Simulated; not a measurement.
**InRh: energies, forces and stress near the listed structure**

Aim: see how energy, forces, stress and gap of InRh answer to moves of single atoms, further strains and shifts, distortions that keep the symmetry. Nothing is relaxed unless a step says so.

Computed with an electronic-structure code (DFT PBE, scalar-relativistic, plane waves, PAW, unless a step's input says otherwise).

2 further runs of the same task are left out: 1 that didn't finish, 1 set aside as unsound or not needed.

### Step 1. Starting point

The structure is cubic, space group Pm-3m (No. 221). Conventional cell: a = 3.196 Å, b = 3.196 Å, c = 3.196 Å, α = 90.00°, β = 90.00°, γ = 90.00°. In (site symmetry m-3m) has 8 Rh at 2.77 Å as nearest neighbours. Around Rh (site symmetry m-3m) lie 8 In at 2.77 Å.

As a file:

```xyz
2
Lattice="3.1960 0.0000 0.0000 0.0000 3.1960 0.0000 0.0000 0.0000 3.1960" Properties=species:S:1:pos:R:3 pbc="T T T"
In    1.5980    1.5980    1.5980
Rh    0.0000    0.0000    0.0000
```

The structure comes from the Crystallography Open Database.

### Step 2. A single atom displaced

Against the listed cell: atom 1 (In) moved by 0.22 Å.

The input, input.yaml:

```yaml
crystal:
  lattice:
    - [3.196, 0.0, 0.0]
    - [0.0, 3.196, 0.0]
    - [0.0, 0.0, 3.196]
  atoms:
    - { symbol: In, position: [0.5357321652, 0.4408729662, 0.4864580726] }
    - { symbol: Rh, position: [0.0, 0.0, 0.0] }
basis:
  ecutwfc: 420
kpoints:
  mp_grid: { grid: [12, 12, 12] }
hamiltonian:
  xc: pbe
scf:
  occupations: { method: gaussian, width: 0.1 }
output:
  forces: true
  stress: true
  eigenvalues: true
  populations: true
```

Run with:

```bash
dft run input.yaml --threads 1 --pin off --max-ram 1331MiB --backend cpu --events-out ev --progress --plain --runs-dir out
```

The program printed:

```text
Warning: RAYON_NUM_THREADS=1 ignored (pool sized by the plan → 1); use --threads N
Engine: dft, x86_64-unknown-linux-gnu
Pseudopotentials: kind: paw
Pseudopotential: In, paw, valence charge 13, recommended cutoff 420 eV (normal), In.paw
Pseudopotential: Rh, paw, valence charge 17, recommended cutoff 420 eV (normal), Rh.paw
Functional definition: PBE
  parameter kappa = 0.804
  parameter beta = 0.06672455060314922
  exchange = pbe_x(kappa = kappa, mu = beta*pi^2/3)
  correlation = pbe_c(beta = beta)
Crystal: 2 atoms, lattice volume = 32.645 Å³
Basis set: ecut = 420 eV, 619 PW (Γ), exchange–correlation on 48×48×48 points (8 copies of the dense FFT grid, shifted against one another)
Bands: 19, of which v1, the nominal top of the filled ones, is band 15 counted from 1 (14 counted from 0)
Symmetry: 1 space group operations
Space group: P1 (ITA 1), of the structure as read, at distance tolerance 3.2e-5 Å
k-points: 868 of 1728 (time reversal used)
Non-local potential: In, projectors of the file, l = 0: 2, l = 1: 2, l = 2: 2, l = 3: 2
Non-local potential: Rh, projectors of the file, l = 0: 3, l = 1: 2, l = 2: 2, l = 3: 1
PAW form: soft (Blöchl's): semilocal exchange-correlation on the pseudo side does not see the compensation charge
PAW one-centre angular grid: In, 590 points (default); XC on 64 Gauss nodes
PAW one-centre angular grid: Rh, 590 points (default); XC on 64 Gauss nodes
Initial density: superposition of atomic densities (neutral atoms: chi_scale 0, normalization atom), corrected by the library's trained network
Initial wavefunctions: pseudopotential atomic-orbital guess
Functional: x = pbe(κ = 0.804, μ = 0.2195149727645171), c = pbe(β = 0.06672455060314922)
SCF iter   1: F=—  HF=-12001.326435 eV  |F-HF|=—  |Δ(HF+E_count)|=         —  Δρ=3.08e-3  dr2=1.86e-3  ethr=1.77e-3  ⟨swp⟩=5.7  Hψ=71633  notcnv=0
preconditioner: auto → none  [metal: Δε(μ)=0.000 eV  Ē_g=13.732 eV  σ=0.100 eV  W_gap=0.00  n_scr=6 (ndim 8)  ℏωp=30.5 eV  f_vac=0.000  D(μ)=1.26/eV (n_scr^D=6)  sad-step TF]
SCF iter   2: F=—  HF=-12001.327029 eV  |F-HF|=—  |Δ(HF+E_count)|=   5.94e-4  Δρ=1.75e-3  dr2=7.75e-4  ethr=6.20e-6  ⟨swp⟩=2.1  Hψ=29522  notcnv=0
SCF iter   3: F=—  HF=-12001.327040 eV  |F-HF|=—  |Δ(HF+E_count)|=   1.10e-5  Δρ=3.53e-4  dr2=3.57e-5  ethr=2.58e-6  ⟨swp⟩=2.1  Hψ=20547  notcnv=0
SCF iter   4: F=—  HF=-12001.327021 eV  |F-HF|=—  |Δ(HF+E_count)|=   1.87e-5  Δρ=1.05e-4  dr2=1.65e-6  ethr=1.19e-7  ⟨swp⟩=2.0  Hψ=26207  notcnv=0
SCF iter   5: F=—  HF=-12001.327021 eV  |F-HF|=—  |Δ(HF+E_count)|=   1.82e-7  Δρ=2.92e-5  dr2=1.30e-7  ethr=5.49e-9  ⟨swp⟩=2.6  Hψ=29313  notcnv=0
SCF iter   6: F=-12001.327021 eV  HF=-12001.327021 eV  |F-HF|=8.17e-9  |Δ(HF+E_count)|=   1.33e-8  Δρ=8.03e-6  dr2=1.78e-8  ethr=3.33e-10  ⟨swp⟩=5.1  Hψ=64577  notcnv=0
SCF 1 converged in 6 iterations: F = -12001.327021 eV  dr2 = 1.78e-8
SCF converged after 6 iterations
Free energy (F): -12001.327021 eV
Harris-Foulkes:  -12001.327021 eV  (|F-HF|=8.17e-9)
Internal energy: -12001.320667 eV  (E = F + TS)
E sigma→0 (E₀):  -12001.323844 eV
Entropy (-TS):   -0.006354 eV (-3.177 meV/atom)
Fermi energy:    18.218705 eV
--- Per-component energies (eV) ---
  E_band       = -73.541624
  E_kinetic    = 824.028608
  E_local      = -2639.317226  (includes V_loc(G=0)·N_el)
  E_nonlocal   = 725.528017
  E_hartree    = 988.187069
  E_xc         = -438.865111
  E_vxc        = -380.279335  (∫ρ·V_xc dr)
  E_paw        = -7745.305423  (= ΣΔE_a)
  E_vpaw       = -579.876029  (= ΣTr[D̂ρ^β])
  E_aug_tail   = 0.000909  (compensation charges beyond the density's cutoff)
  E_ewald      = -3715.577509
  E_smearing   = -0.006354  (= −TS)
  E_closure    = -0.000000  (closes the sum)
  Σ components = -12001.327021   (vs F -12001.327021, Δ=0.00e0)
--- Forces (eV/Å), atoms counted from 1 ---
  atom   1  In    -0.87294902     1.32032783     0.34727001
  atom   2  Rh     0.87301955    -1.32042845    -0.34729954
  max |Σ_I F_I| component: 1.01e-4 eV/Å
--- Stress (GPa, compression-positive) ---
       10.174545      -3.152960      -0.817836
       -3.152960       8.482827       1.247357
       -0.817836       1.247357      11.187449
  P = ⅓ Tr σ = 9.9483 GPa (99.483 kbar)
--- Band table (eV; the first three rows and the last of 868) ---
  k-point 0: bands = ["-59.9708", "-27.9093", "-27.8996", "-27.8850", "3.1940", "3.1993", "3.6743", "3.7086", "3.7180", "7.7797", "14.7322", "14.7789", "16.9230", "16.9269", "16.9359", "22.8864", "22.9508", "23.0824", "29.0258"]
  k-point 1: bands = ["-59.9706", "-27.9111", "-27.9022", "-27.8847", "3.2031", "3.2242", "3.6669", "3.7081", "3.7108", "7.8990", "14.7380", "14.7945", "16.8011", "16.8216", "16.9272", "22.1588", "23.2218", "23.3472", "29.2186"]
  k-point 2: bands = ["-59.9699", "-27.9209", "-27.9040", "-27.8839", "3.2155", "3.3047", "3.6465", "3.6837", "3.7148", "8.2554", "14.7506", "14.7975", "16.5025", "16.5457", "16.9203", "20.7361", "23.9410", "24.0429", "29.2253"]
  k-point 867: bands = ["-59.9597", "-27.9641", "-27.9545", "-27.9394", "3.3741", "3.3889", "3.3951", "3.9675", "3.9739", "13.3441", "13.4261", "13.4437", "17.7109", "17.7200", "18.5725", "22.1144", "22.2105", "22.5166", "23.9462"]
--- Löwdin populations: 2 sites ---
  site symbol       q [e]
     0     In     13.0066
     1     Rh     16.9150
  spilling = 0.002614 (of n_electrons = 30.000000)
```

Wall time 19 s (1 thread of an x86-64 CPU, shared host); peak memory 0.84 GiB.

Per atom:

```
atom  Löwdin electrons
 In1             13.01
 Rh2             16.91
```

### Step 3. Changing settings: symmetry.detect false, xc revpbe

Edit input.yaml of step 2 so:

```diff
@@ -8,2 +8,3 @@
     - { symbol: Rh, position: [0.0, 0.0, 0.0] }
+  symmetry: { detect: false }
 basis:
@@ -13,3 +14,3 @@
 hamiltonian:
-  xc: pbe
+  xc: revpbe
 scf:
@@ -18,4 +19,3 @@
   forces: true
+  eigenvalues: true
   stress: true
-  eigenvalues: true
-  populations: true
```

Run with:

```bash
dft run input.yaml --threads 1 --pin off --max-ram 1331MiB --backend cpu --events-out ev --progress --plain --runs-dir out
```

The program printed:

```text
Warning: RAYON_NUM_THREADS=1 ignored (pool sized by the plan → 1); use --threads N
[... 4 set-up lines as earlier in the session ...]
Functional definition: revPBE
  parameter kappa = 1.245
[... 3 set-up lines as earlier in the session ...]
Crystal: 2 atoms, lattice volume = 32.645 Å³
Basis set: ecut = 420 eV, 619 PW (Γ), exchange–correlation on 48×48×48 points (8 copies of the dense FFT grid, shifted against one another)
Bands: 19, of which v1, the nominal top of the filled ones, is band 15 counted from 1 (14 counted from 0)
[... 1 set-up line as earlier in the session ...]
k-points: 868 of 1728 (time reversal used)
[... 3 set-up lines as earlier in the session ...]
PAW frozen core: In, regenerated for the run's functional, and the local potential with it (the file was generated under x = pbe(κ = 0.804, μ = 0.2195149727645171), c = pbe(β = 0.06672455060314922))
PAW frozen core: Rh, regenerated for the run's functional, and the local potential with it (the file was generated under x = pbe(κ = 0.804, μ = 0.2195149727645171), c = pbe(β = 0.06672455060314922))
[... 4 set-up lines as earlier in the session ...]
Functional: x = revpbe(κ = 1.245, μ = 0.2195149727645171), c = pbe(β = 0.06672455060314922)
SCF iter   1: F=—  HF=-12012.591488 eV  |F-HF|=—  |Δ(HF+E_count)|=         —  Δρ=3.70e-3  dr2=1.81e-3  ethr=1.77e-3  ⟨swp⟩=5.7  Hψ=71642  notcnv=0
preconditioner: auto → none  [metal: Δε(μ)=0.006 eV  Ē_g=13.772 eV  σ=0.100 eV  W_gap=0.03  n_scr=6 (ndim 8)  ℏωp=30.5 eV  f_vac=0.000  D(μ)=1.26/eV (n_scr^D=6)  sad-step TF]
SCF iter   2: F=—  HF=-12012.591912 eV  |F-HF|=—  |Δ(HF+E_count)|=   4.24e-4  Δρ=1.91e-3  dr2=4.60e-4  ethr=6.02e-6  ⟨swp⟩=2.1  Hψ=32412  notcnv=0
SCF iter   3: F=—  HF=-12012.591959 eV  |F-HF|=—  |Δ(HF+E_count)|=   4.64e-5  Δρ=2.45e-4  dr2=1.19e-5  ethr=1.53e-6  ⟨swp⟩=2.0  Hψ=22611  notcnv=0
SCF iter   4: F=—  HF=-12012.591951 eV  |F-HF|=—  |Δ(HF+E_count)|=   7.32e-6  Δρ=1.19e-4  dr2=4.94e-6  ethr=3.98e-8  ⟨swp⟩=2.0  Hψ=28435  notcnv=0
iter 5 did not close the SCF: its close was put off for the readings that it lacked (scf_convergence_deferred on its scf_iter line)
SCF iter   5: F=-12012.591950 eV  HF=-12012.591950 eV  |F-HF|=7.18e-9  |Δ(HF+E_count)|=   1.52e-6  Δρ=1.54e-5  dr2=3.38e-8  ethr=1.65e-8  ⟨swp⟩=2.0  Hψ=25990  notcnv=0
SCF iter   6: F=-12012.591950 eV  HF=-12012.591950 eV  |F-HF|=1.80e-9  |Δ(HF+E_count)|=  1.67e-10  Δρ=3.65e-6  dr2=3.13e-9  ethr=1.13e-10  ⟨swp⟩=3.2  Hψ=60700  notcnv=0
SCF 1 converged in 6 iterations: F = -12012.591950 eV  dr2 = 3.13e-9
SCF converged after 6 iterations
Free energy (F): -12012.591950 eV
Harris-Foulkes:  -12012.591950 eV  (|F-HF|=1.80e-9)
Internal energy: -12012.585660 eV  (E = F + TS)
E sigma→0 (E₀):  -12012.588805 eV
Entropy (-TS):   -0.006290 eV (-3.145 meV/atom)
Fermi energy:    18.300655 eV
--- Per-component energies (eV) ---
  E_band       = -71.421941
  E_kinetic    = 823.960200
  E_local      = -2639.213349  (includes V_loc(G=0)·N_el)
  E_nonlocal   = 724.766221
  E_hartree    = 989.240868
  E_xc         = -439.243661
  E_vxc        = -379.851289  (∫ρ·V_xc dr)
  E_paw        = -7756.492818  (= ΣΔE_a)
  E_vpaw       = -579.568216  (= ΣTr[D̂ρ^β])
  E_aug_tail   = 0.000930  (compensation charges beyond the density's cutoff)
  E_ewald      = -3715.577509
  E_core_change = -0.026541  (= ΣΔE_core)
  E_smearing   = -0.006290  (= −TS)
  E_closure    = -0.000000  (closes the sum)
  Σ components = -12012.591950   (vs F -12012.591950, Δ=0.00e0)
--- Forces (eV/Å), atoms counted from 1 ---
  atom   1  In    -0.89360413     1.35401302     0.35515020
  atom   2  Rh     0.89362304    -1.35403498    -0.35515874
  max |Σ_I F_I| component: 2.20e-5 eV/Å
--- Stress (GPa, compression-positive) ---
       12.893674      -3.163520      -0.820583
       -3.163520      11.172078       1.251540
       -0.820583       1.251540      13.921001
  P = ⅓ Tr σ = 12.6623 GPa (126.623 kbar)
--- Band table (eV; the first three rows and the last of 868) ---
  k-point 0: bands = ["-59.8934", "-27.8342", "-27.8246", "-27.8100", "3.2472", "3.2524", "3.7259", "3.7599", "3.7693", "7.8806", "14.8095", "14.8553", "16.9982", "17.0021", "17.0109", "22.9932", "23.0572", "23.1880", "29.1659"]
  k-point 1: bands = ["-59.8932", "-27.8360", "-27.8271", "-27.8097", "3.2562", "3.2773", "3.7186", "3.7594", "3.7621", "8.0000", "14.8154", "14.8710", "16.8768", "16.8972", "17.0024", "22.2645", "23.3275", "23.4524", "29.3372"]
  k-point 2: bands = ["-59.8925", "-27.8458", "-27.8290", "-27.8089", "3.2684", "3.3575", "3.6982", "3.7352", "3.7660", "8.3563", "14.8284", "14.8749", "16.5795", "16.6224", "16.9956", "20.8392", "24.0455", "24.1473", "29.3165"]
  k-point 867: bands = ["-59.8823", "-27.8890", "-27.8794", "-27.8643", "3.4272", "3.4419", "3.4480", "4.0168", "4.0234", "13.4278", "13.5085", "13.5260", "17.7888", "17.7980", "18.7148", "22.1940", "22.2885", "22.5908", "24.0301"]
```

Run time: 16 s. Hardware: 1 thread of an x86-64 CPU, shared host; peak memory 0.85 GiB.

```
    run     ending   energy change  pressure (GPa)  gap (eV)  force (eV/Å)  cycles  time
 step 2  converged               -             9.9      0.00          1.62       6  19 s
variant  converged  not comparable            12.7      0.00          1.66       6  16 s
```

After a change of functional the difference of the totals has no physical meaning; the pressure goes from 9.9 to 12.7 GPa and the largest force goes from 1.62 to 1.66 eV/Å. At this fixed cell a higher pressure means that this functional prefers a larger volume than the reference.

### Step 4. A single atom displaced

What differs from the listed cell: atom 1 (In) moved by 0.09 Å.

Edit input.yaml of step 2 so:

```diff
@@ -6,3 +6,3 @@
   atoms:
-    - { symbol: In, position: [0.5357321652, 0.4408729662, 0.4864580726] }
+    - { symbol: In, position: [0.5024687109, 0.5055193992, 0.4724968711] }
     - { symbol: Rh, position: [0.0, 0.0, 0.0] }
@@ -20,2 +20 @@
   eigenvalues: true
-  populations: true
```

Run with:

```bash
dft run input.yaml --threads 1 --pin off --max-ram 1331MiB --backend cpu --events-out ev --progress --plain --runs-dir out
```

The program printed:

```text
Warning: RAYON_NUM_THREADS=1 ignored (pool sized by the plan → 1); use --threads N
[... 9 set-up lines as earlier in the session ...]
Crystal: 2 atoms, lattice volume = 32.645 Å³
Basis set: ecut = 420 eV, 619 PW (Γ), exchange–correlation on 48×48×48 points (8 copies of the dense FFT grid, shifted against one another)
Bands: 19, of which v1, the nominal top of the filled ones, is band 15 counted from 1 (14 counted from 0)
[... 2 set-up lines as earlier in the session ...]
k-points: 868 of 1728 (time reversal used)
[... 8 set-up lines as earlier in the session ...]
SCF iter   1: F=—  HF=-12001.474261 eV  |F-HF|=—  |Δ(HF+E_count)|=         —  Δρ=2.91e-3  dr2=1.98e-3  ethr=1.77e-3  ⟨swp⟩=5.7  Hψ=71532  notcnv=0
preconditioner: auto → none  [metal: Δε(μ)=0.030 eV  Ē_g=13.725 eV  σ=0.100 eV  W_gap=0.17  n_scr=6 (ndim 8)  ℏωp=30.5 eV  f_vac=0.000  D(μ)=1.33/eV (n_scr^D=6)  sad-step TF]
SCF iter   2: F=—  HF=-12001.474789 eV  |F-HF|=—  |Δ(HF+E_count)|=   5.28e-4  Δρ=1.67e-3  dr2=8.50e-4  ethr=6.59e-6  ⟨swp⟩=2.0  Hψ=28724  notcnv=0
SCF iter   3: F=—  HF=-12001.474755 eV  |F-HF|=—  |Δ(HF+E_count)|=   3.37e-5  Δρ=2.84e-4  dr2=1.45e-5  ethr=2.83e-6  ⟨swp⟩=2.2  Hψ=21161  notcnv=0
SCF iter   4: F=—  HF=-12001.474747 eV  |F-HF|=—  |Δ(HF+E_count)|=   7.93e-6  Δρ=9.60e-5  dr2=2.39e-6  ethr=4.82e-8  ⟨swp⟩=2.0  Hψ=26127  notcnv=0
iter 5 did not close the SCF: its close was put off for the readings that it lacked (scf_convergence_deferred on its scf_iter line)
SCF iter   5: F=-12001.474746 eV  HF=-12001.474746 eV  |F-HF|=3.73e-8  |Δ(HF+E_count)|=   7.88e-7  Δρ=2.04e-5  dr2=7.39e-8  ethr=7.98e-9  ⟨swp⟩=2.0  Hψ=25993  notcnv=0
SCF iter   6: F=-12001.474746 eV  HF=-12001.474746 eV  |F-HF|=4.11e-9  |Δ(HF+E_count)|=   1.10e-8  Δρ=5.61e-6  dr2=9.06e-9  ethr=2.46e-10  ⟨swp⟩=2.7  Hψ=63289  notcnv=0
SCF 1 converged in 6 iterations: F = -12001.474746 eV  dr2 = 9.06e-9
SCF converged after 6 iterations
Free energy (F): -12001.474746 eV
Harris-Foulkes:  -12001.474746 eV  (|F-HF|=4.11e-9)
Internal energy: -12001.467971 eV  (E = F + TS)
E sigma→0 (E₀):  -12001.471359 eV
Entropy (-TS):   -0.006775 eV (-3.388 meV/atom)
Fermi energy:    18.230332 eV
--- Per-component energies (eV) ---
  E_band       = -73.228078
  E_kinetic    = 823.405914
  E_local      = -2621.902058  (includes V_loc(G=0)·N_el)
  E_nonlocal   = 725.334765
  E_hartree    = 979.933410
  E_xc         = -438.623736
  E_vxc        = -379.971824  (∫ρ·V_xc dr)
  E_paw        = -7745.341682  (= ΣΔE_a)
  E_vpaw       = -579.962552  (= ΣTr[D̂ρ^β])
  E_aug_tail   = 0.000902  (compensation charges beyond the density's cutoff)
  E_ewald      = -3724.275486
  E_smearing   = -0.006775  (= −TS)
  E_closure    = -0.000000  (closes the sum)
  Σ components = -12001.474746   (vs F -12001.474746, Δ=0.00e0)
--- Forces (eV/Å), atoms counted from 1 ---
  atom   1  In    -0.05377838    -0.12010305     0.57976562
  atom   2  Rh     0.05378629     0.12012111    -0.57985003
  max |Σ_I F_I| component: 8.44e-5 eV/Å
--- Stress (GPa, compression-positive) ---
        7.130954       0.021041      -0.101971
        0.021041       7.111226      -0.227764
       -0.101971      -0.227764       6.551189
  P = ⅓ Tr σ = 6.9311 GPa (69.311 kbar)
--- Band table (eV; the first three rows and the last of 868) ---
  k-point 0: bands = ["-59.9668", "-27.8899", "-27.8895", "-27.8872", "3.2042", "3.2053", "3.7059", "3.7096", "3.7100", "7.7746", "14.8047", "14.8171", "16.9701", "16.9702", "16.9728", "22.8381", "22.8395", "22.8830", "29.2025"]
  k-point 1: bands = ["-59.9665", "-27.8922", "-27.8893", "-27.8891", "3.2095", "3.2342", "3.7008", "3.7013", "3.7097", "7.8935", "14.8167", "14.8220", "16.8434", "16.8436", "16.9653", "22.1734", "23.1102", "23.1117", "29.4649"]
  k-point 2: bands = ["-59.9658", "-27.9045", "-27.8885", "-27.8884", "3.2241", "3.3132", "3.6786", "3.6789", "3.7173", "8.2490", "14.8156", "14.8260", "16.5341", "16.5345", "16.9447", "20.7524", "23.8559", "23.8569", "29.4789"]
  k-point 867: bands = ["-59.9557", "-27.9443", "-27.9440", "-27.9415", "3.3903", "3.3916", "3.3920", "3.9739", "3.9756", "13.4150", "13.4342", "13.4346", "17.7409", "17.7430", "18.5479", "22.4428", "22.4478", "22.5185", "23.9146"]
```

It took 14 s on 1 thread of an x86-64 CPU, shared host; peak memory 0.82 GiB.

(Continued in part 2 of 2.)
